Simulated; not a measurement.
# H2Br+ (singlet): one geometry, many settings at distance Br1–H2 = 2.372 Å

What do other methods and options give for H2Br+ (singlet) at this geometry, and how long do they take?

The runs use an electronic-structure code, Gaussian basis; the settings change from run to run.

24 further runs of the same task are left out: 21 that didn't finish, 3 set aside as unsound or not needed. Runs told in other sessions of the task aren't counted.

### Step 1. The system

The geometry derives from a PBE0/def2-TZVP stationary point (not a proven minimum). One bond is set to the value named and the two fragments are kept rigid. No spin-orbit coupling is included. The filled d shell of Br may be among the frozen orbitals whatever the setting's name suggests.

3 atoms, charge 1, spin multiplicity 1.

Atoms are counted from 1 here; the program's logs count them from 0.

Bond lengths: Br1–H3 1.447 Å.

### Step 2. CCSD on RHF/cc-pVTZ

in.yaml

```yaml
crystal:
  periodic: [false, false, false]
  atoms:
    - {symbol: Br, position_ang: [0.000000, -0.032482, 0.008222]}
    - {symbol: H, position_ang: [0.000000, 1.607098, -1.705885]}
    - {symbol: H, position_ang: [0.000000, 0.967893, 1.054069]}
basis:
  gaussian: {orbitals: cc-pVTZ, fitting: {mean_field: def2-universal-jkfit}, point_charges: [{charge: 0.50, position_ang: [3.864, -0.755, 0.267]}]}
total_charge: 1
magnetization: {spin_polarized: false}
correlation: {method: ccsd, electrons: outside_noble_gas}
```

The run is started by

```bash
> dft run in.yaml --threads 1 --pin off --events-out ev --progress --plain --max-ram 2393MiB
```

Log:

```text
Functional definition: HF
  name "HF"
  cite "Fock, Z. Phys. 61, 126 (1930) doi:10.1007/BF01340294"
  parent pbe
  exchange = exact_x
  correlation = 0
302 factors; integrals over basis functions are off by at most 1.5e0 eV
mean field evaluation 1: about -70015.5958 eV, gradient 2.3e1 eV
mean field evaluation 2: about -70017.2388 eV, gradient 1.5e1 eV
mean field evaluation 4: about -70017.6256 eV, gradient 6.4e-1 eV
mean field evaluation 8: about -70015.5948 eV, gradient 2.3e1 eV
mean field -70017.62897660 eV, -2573.1004052365 hartree, gradient 1.2e-6 eV, S^2 0.000000; 0 other end points of the search recorded, 0 dependent functions left out; unrestricted orbitals would lower it
mean field evaluation 16: about -70018.1000 eV, gradient 3.3e-2 eV
14 core orbitals not correlated: weight in the atoms' cores, before any rotation towards them, 1.000 or more for the frozen orbitals, at most 0.000 for the correlated occupied ones
reference -70017.62897660 eV, -2573.1004052365 hartree; 4, 4 occupied and 53, 53 virtual orbitals, 302 factors
second order -5.05229097 eV of doubles, -0.00000000 eV of singles
cycle   1  -5.45492180 eV  change   -4.0e-1 eV  update   7.5e-2
cycle   2  -5.65335564 eV  change   -2.0e-1 eV  update   3.7e-2
cycle   3  -5.75408080 eV  change   -1.0e-1 eV  update   2.7e-2
cycle   4  -5.75017204 eV  change    3.9e-3 eV  update   8.7e-3
cycle   5  -5.75131896 eV  change   -1.1e-3 eV  update   2.3e-3
cycle   6  -5.75115694 eV  change    1.6e-4 eV  update   6.5e-4
cycle   7  -5.75106636 eV  change    9.1e-5 eV  update   2.8e-4
cycle   8  -5.75115388 eV  change   -8.8e-5 eV  update   1.4e-4
cycle   9  -5.75113347 eV  change    2.0e-5 eV  update   6.0e-5
cycle  10  -5.75111426 eV  change    1.9e-5 eV  update   3.1e-5
cycle  11  -5.75112734 eV  change   -1.3e-5 eV  update   2.1e-5
cycle  12  -5.75112423 eV  change    3.1e-6 eV  update   1.1e-5
cycle  13  -5.75113003 eV  change   -5.8e-6 eV  update   4.2e-6
Total energy: -70023.38010663 eV, -2573.3117553670 hartree
```

Run time: 0.6 s. Hardware: 1 thread of AMD EPYC 9B14, shared host.

From the report: correlation -5.7511 eV; T1 0.030; largest double amplitude 0.23.

### Step 3. BCCD(T) on RHF/STO-3G

in.yaml

```yaml
crystal:
  periodic: [false, false, false]
  atoms:
    - {symbol: Br, position_ang: [0.000000, -0.032482, 0.008222]}
    - {symbol: H, position_ang: [0.000000, 1.607098, -1.705885]}
    - {symbol: H, position_ang: [0.000000, 0.967893, 1.054069]}
basis:
  gaussian: {orbitals: STO-3G}
total_charge: 1
magnetization: {spin_polarized: false}
hamiltonian: {pseudopotentials: {relativity: scalar}}
correlation: {method: bccd_t, electrons: all}
scf: {lower_state_search: off}
```

The command is unchanged.

Log:

```text
Functional definition: HF
  name "HF"
  cite "Fock, Z. Phys. 61, 126 (1930) doi:10.1007/BF01340294"
  parent pbe
  exchange = exact_x
  correlation = 0
these checks for a lower state are left out or cut short: stability, starts, cluster_reference, orbital_swaps, neighbouring_geometries, increment
198 factors; integrals over basis functions are off by at most 1.9e-5 eV
mean field evaluation 1: about -69924.7033 eV, gradient 1.5e1 eV
mean field evaluation 2: about -69924.7027 eV, gradient 1.5e1 eV
mean field evaluation 4: about -69926.9313 eV, gradient 4.9e-1 eV
mean field evaluation 8: about -69926.9306 eV, gradient 9.8e-6 eV
mean field -69926.93062713 eV, -2569.7673023709 hartree, gradient 3.9e-7 eV, S^2 0.000000; 0 other end points of the search recorded, 0 dependent functions left out
reference -69926.93062713 eV, -2569.7673023709 hartree; 18, 18 occupied and 2, 2 virtual orbitals, 198 factors
second order -1.20079663 eV of doubles, -0.00000000 eV of singles
cycle   1  -1.48425398 eV  change   -3.7e-1 eV  update   1.3e-1
cycle   2  -1.86242586 eV  change   -3.8e-1 eV  update   6.5e-2
cycle   3  -2.10462964 eV  change   -2.4e-1 eV  update   4.3e-2
cycle   4  -2.08889372 eV  change    1.6e-2 eV  update   9.1e-3
cycle   5  -2.09575825 eV  change   -6.9e-3 eV  update   5.7e-3
cycle   6  -2.09808360 eV  change   -2.3e-3 eV  update   1.9e-3
cycle   7  -2.09652019 eV  change    1.6e-3 eV  update   1.2e-3
cycle   8  -2.09696058 eV  change   -4.4e-4 eV  update   3.0e-4
cycle   9  -2.09708172 eV  change   -1.2e-4 eV  update   9.9e-5
cycle  10  -2.09706649 eV  change    1.5e-5 eV  update   1.1e-5
perturbative correction -0.00763449 eV, -0.0002805625 hartree
WARN: these amplitudes may be one of several solutions (largest doubles amplitude 0.38, level shift 1.10 eV)
Total energy: -69929.03532811 eV, -2569.8446487055 hartree
Relativity: scalar
Checks for a lower state left out: stability, starts, cluster_reference, orbital_swaps, neighbouring_geometries, increment
```

It took 0.18 s on 1 thread of AMD EPYC 9B14, shared host.

From the report: correlation -2.1047 eV; largest double amplitude 0.38. The report flags that the cluster equations may have other roots.

### Step 4. CCSD(T) on RHF/pcseg-2

in.yaml

```yaml
crystal:
  periodic: [false, false, false]
  atoms:
    - {symbol: Br, position_ang: [0.000000, -0.032482, 0.008222]}
    - {symbol: H, position_ang: [0.000000, 1.607098, -1.705885]}
    - {symbol: H, position_ang: [0.000000, 0.967893, 1.054069]}
basis:
  gaussian: {orbitals: pcseg-2, fitting: {mean_field: def2-universal-jkfit}}
total_charge: 1
magnetization: {spin_polarized: false}
correlation: {method: ccsd_t, electrons: outside_noble_gas}
scf: {lower_state_search: off}
output: {forces: true}
```

Launched as before.

Log:

```text
Functional definition: HF
  name "HF"
  cite "Fock, Z. Phys. 61, 126 (1930) doi:10.1007/BF01340294"
  parent pbe
  exchange = exact_x
  correlation = 0
these checks for a lower state are left out or cut short: starts, cluster_reference, orbital_swaps, neighbouring_geometries, increment
302 factors; integrals over basis functions are off by at most 1.6e0 eV
mean field evaluation 1: about -70016.3679 eV, gradient 2.3e1 eV
mean field evaluation 2: about -70018.0167 eV, gradient 1.6e1 eV
mean field evaluation 4: about -70018.4274 eV, gradient 6.6e-1 eV
mean field evaluation 8: about -70018.4310 eV, gradient 2.9e-6 eV
mean field -70018.43096889 eV, -2573.1298779096 hartree, gradient 2.9e-6 eV, S^2 0.000000; 0 other end points of the search recorded, 0 dependent functions left out; unrestricted orbitals would lower it
14 core orbitals not correlated: weight in the atoms' cores, before any rotation towards them, 1.000 or more for the frozen orbitals, at most 0.000 for the correlated occupied ones
reference -70018.43096889 eV, -2573.1298779096 hartree; 4, 4 occupied and 53, 53 virtual orbitals, 302 factors
second order -5.04823414 eV of doubles, -0.00000000 eV of singles
cycle   1  -5.46002812 eV  change   -4.1e-1 eV  update   7.6e-2
cycle   2  -5.67025323 eV  change   -2.1e-1 eV  update   3.9e-2
cycle   3  -5.77463909 eV  change   -1.0e-1 eV  update   2.7e-2
cycle   4  -5.76988527 eV  change    4.8e-3 eV  update   8.6e-3
cycle   5  -5.77128164 eV  change   -1.4e-3 eV  update   2.3e-3
cycle   6  -5.77105250 eV  change    2.3e-4 eV  update   6.5e-4
cycle   7  -5.77098257 eV  change    7.0e-5 eV  update   2.8e-4
cycle   8  -5.77108043 eV  change   -9.8e-5 eV  update   1.3e-4
cycle   9  -5.77105913 eV  change    2.1e-5 eV  update   4.1e-5
cycle  10  -5.77104644 eV  change    1.3e-5 eV  update   1.0e-5
cycle  11  -5.77105038 eV  change   -3.9e-6 eV  update   3.0e-6
perturbative correction -0.25722286 eV, -0.0094527656 hartree
the calculation of the forces begins
Total energy: -70024.45924213 eV, -2573.3514128649 hartree
Atom 0 at     0.000000    -0.032482     0.008222 Å, force     0.000000     1.771376    -1.801995 eV/Å
Atom 1 at     0.000000     1.607098    -1.705885 Å, force     0.000000    -1.765668     1.905342 eV/Å
Atom 2 at     0.000000     0.967893     1.054069 Å, force    -0.000000    -0.005708    -0.103347 eV/Å
Dipole moment:     0.000000     0.614187    -0.257545 e Å
Checks for a lower state left out: starts, cluster_reference, orbital_swaps, neighbouring_geometries, increment
```

Wall time 1.1 s (1 thread of AMD EPYC 9B14, shared host).

From the report: correlation -6.0283 eV; T1 0.030; largest double amplitude 0.24.

### Step 5. HF/def2-TZVP

in.yaml

```yaml
crystal:
  periodic: [false, false, false]
  atoms:
    - {symbol: Br, position_ang: [0.000000, -0.032482, 0.008222]}
    - {symbol: H, position_ang: [0.000000, 1.607098, -1.705885]}
    - {symbol: H, position_ang: [0.000000, 0.967893, 1.054069]}
basis:
  gaussian: {orbitals: def2-TZVP, point_charges: [{charge: 0.50, position_ang: [2.629, -0.348, 0.278]}]}
total_charge: 1
magnetization: {spin_polarized: false}
hamiltonian: {xc: hf}
accuracy: high
output: {orbitals: {seedname: orbitals}}
```

Launched as before.

Log:

```text
Functional definition: HF
  name "HF"
  cite "Fock, Z. Phys. 61, 126 (1930) doi:10.1007/BF01340294"
  parent pbe
  exchange = exact_x
  correlation = 0
819 factors; integrals over basis functions are off by at most 4.1e-9 eV
mean field evaluation 1: about -70013.8422 eV, gradient 2.3e1 eV
mean field evaluation 2: about -70013.8777 eV, gradient 2.3e1 eV
mean field evaluation 4: about -70015.8502 eV, gradient 2.3e0 eV
mean field evaluation 8: about -70015.8831 eV, gradient 1.2e-1 eV
mean field evaluation 16: about -70015.8831 eV, gradient 1.6e-8 eV
mean field -70015.88314454 eV, -2573.0362470917 hartree, gradient 1.9e-8 eV, S^2 0.000000; 0 other end points of the search recorded, 0 dependent functions left out
reference -70015.88314454 eV, -2573.0362470917 hartree; 18, 18 occupied and 42, 42 virtual orbitals, 819 factors
Total energy: -70015.88314454 eV, -2573.0362470917 hartree
```

Run time: 0.48 s. Hardware: 1 thread of AMD EPYC 9B14, shared host.

### Step 6. HF/def2-SVPD

in.yaml

```yaml
crystal:
  periodic: [false, false, false]
  atoms:
    - {symbol: Br, position_ang: [0.000000, -0.032482, 0.008222]}
    - {symbol: H, position_ang: [0.000000, 1.607098, -1.705885]}
    - {symbol: H, position_ang: [0.000000, 0.967893, 1.054069]}
basis:
  gaussian: {orbitals: def2-SVPD}
total_charge: 1
magnetization: {spin_polarized: true, initial_magnetization: 0}
hamiltonian: {xc: hf}
scf: {lower_state_search: light}
output: {orbitals: {seedname: orbitals}}
```

The command is unchanged.

Log:

```text
Functional definition: HF
  name "HF"
  cite "Fock, Z. Phys. 61, 126 (1930) doi:10.1007/BF01340294"
  parent pbe
  exchange = exact_x
  correlation = 0
553 factors; integrals over basis functions are off by at most 9.8e-4 eV
mean field evaluation 1: about -70007.2997 eV, gradient 1.6e1 eV
mean field evaluation 2: about -70007.3016 eV, gradient 1.6e1 eV
mean field evaluation 4: about -70009.3310 eV, gradient 1.5e0 eV
mean field evaluation 8: about -70009.3619 eV, gradient 7.6e-2 eV
mean field evaluation 16: about -70009.8758 eV, gradient 2.7e-1 eV
mean field evaluation 32: about -70009.8795 eV, gradient 1.8e-4 eV
mean field evaluation 64: about -70007.8303 eV, gradient 8.7e0 eV
mean field evaluation 96: about -70009.5075 eV, gradient 3.1e0 eV
mean field -70009.87946285 eV, -2572.8156158592 hartree, gradient 5.5e-5 eV, S^2 0.649468; 3 other end points of the search recorded, 0 dependent functions left out
reference -70009.87946285 eV, -2572.8156158592 hartree; 18, 18 occupied and 39, 39 virtual orbitals, 553 factors
Total energy: -70009.87946285 eV, -2572.8156158592 hartree
```

Run time: 1.1 s. Hardware: 1 thread of AMD EPYC 9B14, shared host.

From the report: ⟨S²⟩ of the determinant 0.649 (pure singlet: 0.00). The determinant of HF (⟨S²⟩ 0.65) is far from a pure spin state, so its energy mixes those of several spin states; that is harmless only where they are near-degenerate.

### Step 7. MP2 on RHF/cc-pVDZ

in.yaml

```yaml
crystal:
  periodic: [false, false, false]
  atoms:
    - {symbol: Br, position_ang: [0.000000, -0.032482, 0.008222]}
    - {symbol: H, position_ang: [0.000000, 1.607098, -1.705885]}
    - {symbol: H, position_ang: [0.000000, 0.967893, 1.054069]}
basis:
  gaussian: {orbitals: cc-pVDZ}
total_charge: 1
magnetization: {spin_polarized: false}
correlation: {method: mp2, electrons: all}
accuracy: high
```

Launched as before.

Log:

```text
Functional definition: HF
  name "HF"
  cite "Fock, Z. Phys. 61, 126 (1930) doi:10.1007/BF01340294"
  parent pbe
  exchange = exact_x
  correlation = 0
683 factors; integrals over basis functions are off by at most 4.6e-9 eV
mean field evaluation 1: about -70014.9615 eV, gradient 2.0e1 eV
mean field evaluation 2: about -70014.9715 eV, gradient 2.0e1 eV
mean field evaluation 4: about -70016.9708 eV, gradient 1.8e0 eV
mean field evaluation 8: about -70016.9916 eV, gradient 5.4e-2 eV
mean field evaluation 16: about -70016.9916 eV, gradient 1.8e-8 eV
mean field -70016.99159462 eV, -2573.0769818807 hartree, gradient 1.8e-8 eV, S^2 0.000000; 0 other end points of the search recorded, 0 dependent functions left out; unrestricted orbitals would lower it
reference -70016.99159462 eV, -2573.0769818807 hartree; 18, 18 occupied and 19, 19 virtual orbitals, 683 factors
second order -4.44841885 eV of doubles, -0.00000000 eV of singles
Total energy: -70021.44001347 eV, -2573.2404582582 hartree
```

Run time: 0.54 s. Hardware: 1 thread of AMD EPYC 9B14, shared host.

### Step 8. MRCISD+Q(relaxed)(2,4)/def2-SVP

in.yaml: that of step 7 with these lines changed.

```diff
@@ -7,6 +7,4 @@
 basis:
-  gaussian: {orbitals: cc-pVDZ}
+  gaussian: {orbitals: def2-SVP}
 total_charge: 1
-magnetization: {spin_polarized: false}
-correlation: {method: mp2, electrons: all}
-accuracy: high
+correlation: {method: fic_mrcisd_q_relaxed, electrons: outside_noble_gas, active_space: {window: {electrons: 2, orbitals: 4}}}
```

The command is unchanged.

Log:

```text
Functional definition: HF
  name "HF"
  cite "Fock, Z. Phys. 61, 126 (1930) doi:10.1007/BF01340294"
  parent pbe
  exchange = exact_x
  correlation = 0
410 factors; integrals over basis functions are off by at most 1.1e-3 eV
mean field evaluation 1: about -70007.2299 eV, gradient 2.2e1 eV
mean field evaluation 2: about -70007.2332 eV, gradient 2.2e1 eV
mean field evaluation 4: about -70009.2311 eV, gradient 2.2e0 eV
mean field evaluation 8: about -70009.2579 eV, gradient 7.6e-2 eV
mean field -70009.25797126 eV, -2572.7927764644 hartree, gradient 2.3e-6 eV, S^2 0.000000; 0 other end points of the search recorded, 0 dependent functions left out; unrestricted orbitals would lower it
reference -70009.25797126 eV, -2572.7927764644 hartree; 18, 18 occupied and 24, 24 virtual orbitals, 410 factors
state -70010.45578719 eV, -2572.8367953880 hartree
contracted CI cycle   1: correlation 0.00000000 eV, 0.0000000000 hartree, residual 1.51e1 eV
contracted CI cycle   2: correlation -3.35376087 eV, -0.1232484388 hartree, residual 2.41e0 eV
contracted CI cycle   3: correlation -3.45493044 eV, -0.1269663520 hartree, residual 8.03e-1 eV
contracted CI cycle   4: correlation -3.46576917 eV, -0.1273646679 hartree, residual 3.14e-1 eV
contracted CI cycle   5: correlation -3.46757046 eV, -0.1274308641 hartree, residual 1.20e-1 eV
contracted CI cycle   6: correlation -3.46784872 eV, -0.1274410897 hartree, residual 4.72e-2 eV
contracted CI cycle   7: correlation -3.46788726 eV, -0.1274425064 hartree, residual 1.45e-2 eV
contracted CI cycle   8: correlation -3.46789073 eV, -0.1274426336 hartree, residual 4.62e-3 eV
contracted CI cycle   9: correlation -3.46789110 eV, -0.1274426475 hartree, residual 1.46e-3 eV
contracted CI cycle  10: correlation -3.46789114 eV, -0.1274426488 hartree, residual 4.41e-4 eV
state -70010.45578719 eV, -2572.8367953880 hartree; corrected -70014.13422743 eV, -2572.9719755733 hartree
Total energy: -70014.13422743 eV, -2572.9719755733 hartree
```

Run time: 1.8 s. Hardware: 1 thread of AMD EPYC 9B14, shared host.

From the report: 16 determinants; active occupations 1.81, 0.19, 0.00, 0.00.

### Step 9. CISDT/STO-3G

in.yaml

```yaml
crystal:
  periodic: [false, false, false]
  atoms:
    - {symbol: Br, position_ang: [0.000000, -0.032482, 0.008222]}
    - {symbol: H, position_ang: [0.000000, 1.607098, -1.705885]}
    - {symbol: H, position_ang: [0.000000, 0.967893, 1.054069]}
basis:
  gaussian: {orbitals: STO-3G}
total_charge: 1
correlation: {active_space: {ras: {orbitals: [4, 0, 2], electrons: 8, max_holes: 3, max_particles: 3}, fixed_orbitals: true}}
```

The command is unchanged.

Log:

```text
Functional definition: HF
  name "HF"
  cite "Fock, Z. Phys. 61, 126 (1930) doi:10.1007/BF01340294"
  parent pbe
  exchange = exact_x
  correlation = 0
198 factors; integrals over basis functions are off by at most 1.9e-5 eV
mean field evaluation 1: about -69260.4599 eV, gradient 1.5e1 eV
mean field evaluation 2: about -69260.4593 eV, gradient 1.5e1 eV
mean field evaluation 4: about -69262.7134 eV, gradient 5.0e-1 eV
mean field evaluation 8: about -69262.7135 eV, gradient 9.5e-6 eV
mean field -69262.71352011 eV, -2545.3577739106 hartree, gradient 3.8e-7 eV, S^2 0.000000; 0 other end points of the search recorded, 0 dependent functions left out
reference -69262.71352011 eV, -2545.3577739106 hartree; 18, 18 occupied and 2, 2 virtual orbitals, 198 factors
state -69264.77530403 eV, -2545.4335430722 hartree
Total energy: -69264.77530403 eV, -2545.4335430722 hartree
```

Wall time 0.09 s (1 thread of AMD EPYC 9B14, shared host).

From the report: 107 determinants.

### Step 10. MRCISD+Q(relaxed)(8,4)/6-31G

in.yaml

```yaml
crystal:
  periodic: [false, false, false]
  atoms:
    - {symbol: Br, position_ang: [0.000000, -0.032482, 0.008222]}
    - {symbol: H, position_ang: [0.000000, 1.607098, -1.705885]}
    - {symbol: H, position_ang: [0.000000, 0.967893, 1.054069]}
basis:
  gaussian: {orbitals: 6-31G, point_charges: [{charge: 0.50, position_ang: [3.303, -0.590, -0.612]}]}
total_charge: 1
correlation: {method: fic_mrcisd_q_relaxed, electrons: outside_noble_gas, active_space: {window: {electrons: 8, orbitals: 4}}}
```

The command is unchanged.

Log:

```text
Functional definition: HF
  name "HF"
  cite "Fock, Z. Phys. 61, 126 (1930) doi:10.1007/BF01340294"
  parent pbe
  exchange = exact_x
  correlation = 0
327 factors; integrals over basis functions are off by at most 7.6e-4 eV
mean field evaluation 1: about -70003.5268 eV, gradient 2.2e1 eV
mean field evaluation 2: about -70003.5294 eV, gradient 2.2e1 eV
mean field evaluation 4: about -70005.5640 eV, gradient 1.8e0 eV
mean field evaluation 8: about -70005.5817 eV, gradient 3.7e-5 eV
mean field -70005.58171711 eV, -2572.6576766163 hartree, gradient 4.7e-6 eV, S^2 0.000000; 0 other end points of the search recorded, 0 dependent functions left out; unrestricted orbitals would lower it
reference -70005.58171711 eV, -2572.6576766163 hartree; 18, 18 occupied and 15, 15 virtual orbitals, 327 factors
state -70005.58171711 eV, -2572.6576766163 hartree
contracted CI cycle   1: correlation 0.00000000 eV, 0.0000000000 hartree, residual 1.09e1 eV
contracted CI cycle   2: correlation -1.99603474 eV, -0.0733529238 hartree, residual 2.98e0 eV
contracted CI cycle   3: correlation -2.26022344 eV, -0.0830616795 hartree, residual 1.45e0 eV
contracted CI cycle   4: correlation -2.31953997 eV, -0.0852415217 hartree, residual 6.87e-1 eV
contracted CI cycle   5: correlation -2.32676966 eV, -0.0855072078 hartree, residual 2.21e-1 eV
contracted CI cycle   6: correlation -2.32748720 eV, -0.0855335768 hartree, residual 5.28e-2 eV
contracted CI cycle   7: correlation -2.32753019 eV, -0.0855351570 hartree, residual 1.56e-2 eV
contracted CI cycle   8: correlation -2.32753457 eV, -0.0855353178 hartree, residual 5.43e-3 eV
contracted CI cycle   9: correlation -2.32753524 eV, -0.0855353424 hartree, residual 2.33e-3 eV
contracted CI cycle  10: correlation -2.32753532 eV, -0.0855353452 hartree, residual 6.45e-4 eV
state -70005.58171711 eV, -2572.6576766163 hartree; corrected -70008.19158399 eV, -2572.7535874549 hartree
Total energy: -70008.19158399 eV, -2572.7535874549 hartree
```

Wall time 0.36 s (1 thread of AMD EPYC 9B14, shared host).

From the report: 1 determinant; active occupations 2.00, 2.00, 2.00, 2.00.

### Step 11. All runs side by side

 † marks a result that the program doubts.

```tsv
level	correlated	functions	energy (eV)	time
CCSD on RHF/cc-pVTZ (beside a point charge)	outside noble gas	71	-70023.3801	0.6 s
BCCD(T) on RHF/STO-3G (relativity set) †	all	20	-69929.0353	0.18 s
CCSD(T) on RHF/pcseg-2	outside noble gas	71	-70024.4592	1.1 s
HF/def2-TZVP (beside a point charge)		60	-70015.8831	0.48 s
HF/def2-SVPD		57	-70009.8795	1.1 s
MP2 on RHF/cc-pVDZ	all	37	-70021.4400	0.54 s
MRCISD+Q(relaxed)(2,4)/def2-SVP	outside noble gas	42	-70014.1342	1.8 s
CISDT/STO-3G	outside noble gas	20	-69264.7753	0.09 s
MRCISD+Q(relaxed)(8,4)/6-31G (beside a point charge)	outside noble gas	33	-70008.1916	0.36 s
```

### Step 12. Results

| quantity | value |
| --- | --- |
| runs | 9 |
| quickest | CISDT/STO-3G, 0.09 s |
| slowest | MRCISD+Q(relaxed)(2,4)/def2-SVP, 1.8 s |

What this shows: Total energies in different bases, with other cores or another treatment of relativity can't be set against each other. «valence» and «outside noble gas» are the program's key words; the logs give how many orbitals each freezes, and for Ga to Kr the 3d shell needn't follow the word's plain sense. MRCISD+Q(relaxed)(2,4)/def2-SVP took 20 times as long as CISDT/STO-3G; the jobs differ in more than the method.
